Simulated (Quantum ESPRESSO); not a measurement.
Ti2Rh under changes of volume

One of the cells (15.239 Å³/atom); the others are scaled copies at fixed shape and fractional positions:

```
CELL_PARAMETERS angstrom
-1.52600 1.52600 4.90797
1.52600 -1.52600 4.90797
1.52600 1.52600 -4.90797
ATOMIC_POSITIONS crystal
Rh 0.00000 0.00000 0.00000
Ti 0.33842 0.33842 0.00000
Ti 0.66158 0.66158 0.00000
```

The cell comes from a database or a generator and needn't be the stable form of this composition.

```yaml
Program: Quantum ESPRESSO 7.5
Functional: PBEsol
Potentials_or_basis: GBRV 1.5 PBEsol
Cutoff: 612 eV
Density_cutoff: 4898 eV
k_mesh: 12 × 12 × 12
Occupations: fermi-dirac, width 0.05 eV
Spin: no spin polarisation
```

| volume (Å³/atom) | energy over the lowest point (meV/atom) | pressure (GPa) | largest force (eV/Å) |
| --- | --- | --- | --- |
| 14.324 | 11.85 | 7.3 | 0.222 |
| 14.629 | ? | ? | ? |
| 14.934 | 0.00 | -0.8 | 0.059 |
| 15.239 | 4.86 | -4.2 | 0.010 |
| 15.543 | 15.94 | -7.3 | 0.072 |
| 15.848 | 32.61 | -10.1 | 0.128 |
| 16.153 | 54.29 | -12.6 | 0.178 |

Problem. What does the run at 14.629 Å³/atom give?

Solution. Energy over the lowest point 2.07 meV/atom; pressure 3.0 GPa; largest force 0.136 eV/Å.

Worked out: A Birch-Murnaghan fit of order 3 (a polynomial in V^(-2/3)) to the other rows has its minimum at 14.87 Å³/atom with B0 = V·E''(V) = 182 GPa and B' = 4.3 at fixed shape and positions, which overstates the stiffness. It gives 2.05 meV/atom at 14.629 Å³/atom, against the run's 2.07, and -dE/dV = 3.0 GPa, against 3.0.

Energies are extrapolated to zero smearing.

Cost: 7 timed runs behind this (PBEsol single point; inputs of 3 atoms) needed 4 to 4.5 min of wall time each (median 4.4 min), on 2 MPI ranks of Arm Neoverse V1. Launch command: `OMP_NUM_THREADS=1 mpirun -n 2 pw.x -nk 2 -in pw.in > pw.out`. The hosts were shared with other jobs.
